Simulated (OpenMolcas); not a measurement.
# C2H6BFO (SMILES COB(C)F), step by step, part 3 of 3

OpenMolcas 26.06. The steps go on from the part before.

### 6 An energy scan at MC-PDFT[tPBE](2,2)/ANO-RCC-VDZP (DKH2, RICD fitting) (run 5)

step5.input reads:

```
>>> COPY $CurrDir/step2.RasOrb $Project.RasOrb
>>> ForEach K in (1, 2, 3, 4, 5, 6, 7, 8, 9)
&GATEWAY
Coord=$CurrDir/point$K.xyz
Basis=ANO-RCC-VDZP
Group=NoSym
RICD
&SEWARD
&RASSCF
FileOrb=$Project.RasOrb
Spin=1
Nactel=2 0 0
Inactive=19
Ras2=2
OrbListing=Nothing
&MCPDFT
KSDFT=T:PBE
>>> EndDo
```

On the command line:

```
$ export MOLCAS_MEM=1860
$ pymolcas step5.input > step5.log
```

Output:

```text
--- Start Module: gateway ---

                                              &GATEWAY

                       available to each process: 1.9 GB of memory, 1 thread

++    Symmetry information:
      ---------------------

                    Character Table for C1

                             E
                    a        1  x, y, xy, Rz, z, xz, Ry, yz, Rx, I
--

++    Basis set information:
      ----------------------

      Basis set label: C.ANO-RCC...3S2P1D.

      Electronic valence basis set:
      ------------------
      Associated Effective Charge   6.000000 au
      Associated Actual Charge      6.000000 au
      Nuclear Model: Point charge

      Shell  nPrim  nBasis  Cartesian Spherical Contaminant
         s      14       3        X
         p       9       2        X
         d       4       1                 X

      Basis set label: O.ANO-RCC...3S2P1D.

      Electronic valence basis set:
      ------------------
      Associated Effective Charge   8.000000 au
      Associated Actual Charge      8.000000 au
      Nuclear Model: Point charge

      Shell  nPrim  nBasis  Cartesian Spherical Contaminant
         s      14       3        X
         p       9       2        X
         d       4       1                 X

      Basis set label: B.ANO-RCC...3S2P1D.

      Electronic valence basis set:
      ------------------
      Associated Effective Charge   5.000000 au
      Associated Actual Charge      5.000000 au
      Nuclear Model: Point charge

      Shell  nPrim  nBasis  Cartesian Spherical Contaminant
         s      14       3        X
         p       9       2        X
         d       5       1                 X

      Basis set label: C.ANO-RCC...3S2P1D.

      Electronic valence basis set:
      ------------------
      Associated Effective Charge   6.000000 au
      Associated Actual Charge      6.000000 au
      Nuclear Model: Point charge

      Shell  nPrim  nBasis  Cartesian Spherical Contaminant
         s      14       3        X
         p       9       2        X
         d       4       1                 X

      Basis set label: F.ANO-RCC...3S2P1D.

      Electronic valence basis set:
      ------------------
      Associated Effective Charge   9.000000 au
      Associated Actual Charge      9.000000 au
      Nuclear Model: Point charge

      Shell  nPrim  nBasis  Cartesian Spherical Contaminant
         s      14       3        X
         p       9       2        X
         d       4       1                 X

      Basis set label: H.ANO-RCC...2S1P.

      Electronic valence basis set:
      ------------------
      Associated Effective Charge   1.000000 au
      Associated Actual Charge      1.000000 au
      Nuclear Model: Point charge

      Shell  nPrim  nBasis  Cartesian Spherical Contaminant
         s       8       2        X
         p       4       1        X
--

++    Molecular structure info:
      -------------------------

                    ************************************************
                    **** Cartesian Coordinates / bohr, angstrom ****
                    ************************************************

     Center  Label                x              y              z                     x              y              z
        1      C1              -2.377612       1.202633       0.946843             -1.258178       0.636406       0.501048
        2      O2              -0.254694       2.179055      -0.326454             -0.134778       1.153106      -0.172752
        3      B3               1.546930       0.912171      -0.961682              0.818600       0.482700      -0.508900
[... 7 lines of this table left out ...]
       11      H11              0.370953      -3.079876      -1.428633              0.196300      -1.629800      -0.756000

                    ***************************************
                    *    InterNuclear Distances / bohr    *
                    ***************************************

               1 C1            2 O2            3 B3            4 C4            5 F5            6 H6
    1 C1       0.000000
    2 O2       2.661103        0.000000
    3 B3       4.373656        2.292238        0.000000
    4 C4       5.520723        4.694156        2.964354        0.000000
[... 6 lines of this table left out ...]
   11 H11      5.615815        5.409490        4.187768        2.068134        6.112321        7.314118

               7 H7            8 H8            9 H9           10 H10          11 H11
    7 H7       0.000000
    8 H8       3.359429        0.000000
    9 H9       7.328842        4.360792        0.000000
   10 H10      8.915560        6.685306        3.340703        0.000000
   11 H11      6.576966        4.363793        3.311689        3.339332        0.000000

                    *******************************************
                    *    InterNuclear Distances / angstrom    *
                    *******************************************

               1 C1            2 O2            3 B3            4 C4            5 F5            6 H6
    1 C1       0.000000
    2 O2       1.408195        0.000000
    3 B3       2.314439        1.213000        0.000000
    4 C4       2.921441        2.484040        1.568668        0.000000
[... 6 lines of this table left out ...]
   11 H11      2.971761        2.862579        2.216071        1.094410        3.234501        3.870464

[... 181 lines left out ...]
      Convergence after 38 iterations
[... 12 lines left out ...]
      conf/sym  11     Coeff  Weight
[... 14 lines left out ...]
      RASSCF energy for state  1                   -278.60873669
[... 42 lines left out ...]
      Dipole Moment (debye):
[... 113 lines left out ...]
      Wave function energy weight                0.00
[... 316 lines left out ...]
      Nuclear repulsion energy =  171.58993301
[... 89 lines left out ...]
      printout of CI-coefficients larger than  0.05 for root  1
[... 9 lines left out ...]
      *                                                    Final results                                                     *
[... 19 lines left out ...]
::    RASSCF root number  1 Total energy:   -278.62896940
[... 87 lines left out ...]
      Spin density orbitals for root   1 are written to the SPDORB.1 file
[... 117 lines left out ...]
      Total MCPDFT energy for state   1                                  -279.77059487
[... 333 lines left out ...]
      Convergence after 21 iterations
[... 12 lines left out ...]
      conf/sym  11     Coeff  Weight
[... 14 lines left out ...]
      RASSCF energy for state  1                   -278.61821905
[... 42 lines left out ...]
      Dipole Moment (debye):
[... 113 lines left out ...]
      Wave function energy weight                0.00
[... 311 lines left out ...]
      Nuclear repulsion energy =  162.25973752
[... 89 lines left out ...]
      printout of CI-coefficients larger than  0.05 for root  1
[... 9 lines left out ...]
      *                                                    Final results                                                     *
[... 19 lines left out ...]
::    RASSCF root number  1 Total energy:   -278.58040130
[... 87 lines left out ...]
      Spin density orbitals for root   1 are written to the SPDORB.1 file
[... 117 lines left out ...]
      Total MCPDFT energy for state   1                                  -279.72319303
[... 257 lines left out ...]
      Convergence after 16 iterations
[... 12 lines left out ...]
      conf/sym  11     Coeff  Weight
[... 14 lines left out ...]
      RASSCF energy for state  1                   -278.52473835
[... 42 lines left out ...]
      Dipole Moment (debye):
[... 113 lines left out ...]
      Wave function energy weight                0.00
[... 311 lines left out ...]
      Nuclear repulsion energy =  150.13267694
[... 89 lines left out ...]
      printout of CI-coefficients larger than  0.05 for root  1
[... 9 lines left out ...]
      *                                                    Final results                                                     *
[... 19 lines left out ...]
::    RASSCF root number  1 Total energy:   -278.47308765
[... 85 lines left out ...]
      Spin density orbitals for root   1 are written to the SPDORB.1 file
[... 117 lines left out ...]
      Total MCPDFT energy for state   1                                  -279.60871241
[... 328 lines left out ...]
      Convergence after 14 iterations
[... 12 lines left out ...]
      conf/sym  11     Coeff  Weight
[... 14 lines left out ...]
      RASSCF energy for state  1                   -278.44404751
[... 42 lines left out ...]
      Dipole Moment (debye):
[... 111 lines left out ...]
      Wave function energy weight                0.00
[... 311 lines left out ...]
      Nuclear repulsion energy =  137.81299266
[... 89 lines left out ...]
      printout of CI-coefficients larger than  0.05 for root  1
[... 9 lines left out ...]
      *                                                    Final results                                                     *
[... 19 lines left out ...]
::    RASSCF root number  1 Total energy:   -278.43435913
[... 85 lines left out ...]
      Spin density orbitals for root   1 are written to the SPDORB.1 file
[... 117 lines left out ...]
      Total MCPDFT energy for state   1                                  -279.54192122
[... 328 lines left out ...]
      Convergence after 10 iterations
[... 12 lines left out ...]
      conf/sym  11     Coeff  Weight
[... 14 lines left out ...]
      RASSCF energy for state  1                   -278.43270090
[... 42 lines left out ...]
      Dipole Moment (debye):
[... 14 lines left out ...]
++    LoProp analysis:
      ----------------

++    Static properties:
      ------------------

      LoProp Charges per center

                   C1       O2       B3       C4       F5       H6       H7       H8       H9       H10
      Nuclear      6.0000   8.0000   5.0000   6.0000   9.0000   1.0000   1.0000   1.0000   1.0000   1.0000
      Electronic  -6.0524  -8.2571  -4.5786  -6.4304  -9.3372  -0.9062  -0.9043  -0.8824  -0.8792  -0.8932

      Total       -0.0524  -0.2571   0.4214  -0.4304  -0.3372   0.0938   0.0957   0.1176   0.1208   0.1068

                   H11
      Nuclear      1.0000
      Electronic  -0.8789

      Total        0.1211
--

      Natural Bond Order analysis for root number:  1

++    Natural Bond Order analysis
      ---------------------------
      Based on LoProp computed density
      -------------------------------------------------------------------------------------
      Atom A       Atom B       Bond Order
      -------------------------------------------------------------------------------------
      NBO located      0.996 non-bonded electrons on atom C1
      NBO located      0.999 non-bonded electrons on atom O2
      NBO located      0.994 non-bonded electrons on atom B3
      NBO located      0.997 non-bonded electrons on atom C4
      NBO located      0.999 non-bonded electrons on atom F5
      The remaining   18.089 electrons are to be considered as diffuse
--

--

      Average orbitals are written to the RASORB file
      Natural orbitals for root   1 are written to the RASORB.1 file
      Spin density orbitals for root   1 are written to the SPDORB.1 file

--- Stop Module: rasscf /rc=_RC_ALL_IS_WELL_ ---
--- Module rasscf spent 3 seconds ---

--- Start Module: mcpdft ---

                                              &MCPDFT

                       available to each process: 1.9 GB of memory, 1 thread

 ###############################################################################
 ###    WARNING: Deprecation warning: KSDF should be replaced                ###
 ###    with FUNC keyword                                                    ###
 ###############################################################################

++    Wave function specifications:
      -----------------------------

      Number of closed shell electrons          38
      Number of electrons in active shells       2
      Max number of holes in RAS1 space          0
      Max nr of electrons in RAS3 space          0
      Number of inactive orbitals               19
      Number of active orbitals                  2
      Number of secondary orbitals              79
      Spin quantum number                      0.0
      State symmetry                             1
      Number of CSFs                             3
      Number of RASSCF root(s) available         1
--

++    Orbital specifications:
      -----------------------

      Symmetry species                           1
                                                 a
      Frozen orbitals                            0
      Inactive orbitals                         19
      Active orbitals                            2
      RAS1 orbitals                              0
      RAS2 orbitals                              2
      RAS3 orbitals                              0
      Secondary orbitals                        79
      Deleted orbitals                           0
      Number of basis functions                100
--

++    MCPDFT specifications:
      ----------------------

      Cholesky decomposition                     On
      Type of calculation                        MC-PDFT
      On-Top Functional                          T:PBE
      Exchange scaling factor                    1.00
      Correlation scaling factor                 1.00
      Wave function energy weight                0.00
--

      Numerical integration parameters
      --------------------------------
      Radial quadrature type:                         MHL
      Size of radial grid:                            75
      Lebedev angular grid:                           29
      Angular grid pruned with the crowding factor:  3.00E+00
                                 and fading factor:  6.00E+00
      Screening threshold for integral computation:   1.00E-11
      Radial quadrature accuracy:                     1.00E-25
      Maximum batch size:                             128
      AO values are stored on disk

++    DFT functional specifications:
      ------------------------------
      Using Libxc version: 6.2.2
      Please cite the following reference:
      S. Lehtola, C. Steigemann, M. J.T. Oliveira, and M. A.L. Marques.,  SoftwareX 7, 1–5 (2018) doi:10.1016/j.softx.2017.11.002

      * Perdew, Burke & Ernzerhof
        - J. P. Perdew, K. Burke, and M. Ernzerhof.,  Phys. Rev. Lett. 77, 3865 (1996) doi:10.1103/PhysRevLett.77.3865
        - J. P. Perdew, K. Burke, and M. Ernzerhof.,  Phys. Rev. Lett. 78, 1396 (1997) doi:10.1103/PhysRevLett.78.1396
      * Perdew, Burke & Ernzerhof
        - J. P. Perdew, K. Burke, and M. Ernzerhof.,  Phys. Rev. Lett. 77, 3865 (1996) doi:10.1103/PhysRevLett.77.3865
        - J. P. Perdew, K. Burke, and M. Ernzerhof.,  Phys. Rev. Lett. 78, 1396 (1997) doi:10.1103/PhysRevLett.78.1396
--
   File JOBOLD not found -- use JOBIPH.
      The MO-coefficients are taken from the file:
      JOBIPH
 Reference MC-SCF energies taken from JOBIPH

++    MC-PDFT RESULTS, STATE 0001
      ---------------------------

      MCSCF reference energy                                             -278.43270090

      Integrated total density:                                                 40.000
      Integrated alpha density before functional transformation:                20.000
      Integrated  beta density before functional transformation:                20.000
      Integrated alpha density  after functional transformation:                20.987
      Integrated  beta density  after functional transformation:                19.013
      Integrated alpha tau     before functional transformation:                 0.000
      Integrated  beta tau     before functional transformation:                 0.000
      Integrated alpha tau      after functional transformation:                 0.000
      Integrated  beta tau      after functional transformation:                 0.000
      NOTE:
      Densities after transformation are intermediate quantities
      and should not be interpreted as real spin densities

      Exchange energy scaling factor                                          1.000000
      Correlation energy scaling factor                                       1.000000

      Integrated alpha exchange energy                                      -17.833960
      Integrated beta  exchange energy                                      -16.759304
      Integrated  correlation   energy                                       -1.267751

      Nuclear Repulsion energy                                            130.72208505
      CASSCF contribution energy                                         -243.67652627
      On-top energy                                                       -35.86101506

      Total MCPDFT energy for state   1                                  -279.53754133
--

::    MCPDFT root number  1 Total energy:   -279.53754133

--- Stop Module: mcpdft /rc=_RC_ALL_IS_WELL_ ---
--- Module mcpdft spent 2 seconds ---

>>> END FOREACH

.##################.
.# Happy landing! #.
.##################.

    Timing: Wall=112.22 User=103.71 System=8.33
```

It took 1.9 min on 1 thread of Arm Neoverse V1, shared host; peak memory 0.087 GiB.

The scan, from its lowest point:

```
B3–O2 (Å)  energy (kJ/mol)
    1.213             62.2
    1.348              0.0
    1.483             26.4
    1.685            124.5
    1.955            272.3
    2.292            425.0
    2.696            545.1
    3.236            600.4
    4.044            611.9
```

### 7 Results

The summary covers parts 1 to 3.

| quantity | value |
| --- | --- |
| run 1, HF/ANO-RCC-MB: total energy | -278.26309 Eh |
| run 1, HF/ANO-RCC-MB: dipole moment | 3.37 D |
| run 1, HF/ANO-RCC-MB: HOMO energy | -13.86 eV |
| run 1, HF/ANO-RCC-MB: LUMO energy | 4.50 eV |
| run 1, HF/ANO-RCC-MB: HOMO–LUMO gap | 18.36 eV |
| run 2, CASSCF(2,2)/ANO-RCC-VDZP: total energy | -278.62838 Eh |
| run 2, CASSCF(2,2)/ANO-RCC-VDZP: dipole moment (CASSCF density) | 3.26 D |
| run 3, CASPT2(2,2)/ANO-RCC-VDZP: lowest energy of the scan | -279.37028 Eh |
| run 4, SC-NEVPT2(2,2)/ANO-RCC-VDZP: lowest energy of the scan | -279.36709 Eh |
| run 5, MC-PDFT[tPBE](2,2)/ANO-RCC-VDZP: lowest energy of the scan | -279.77059 Eh |

**Reading.** Mulliken charges (run 2, CASSCF(2,2)/ANO-RCC-VDZP) run from -0.42 on O2 to +0.62 on B3.
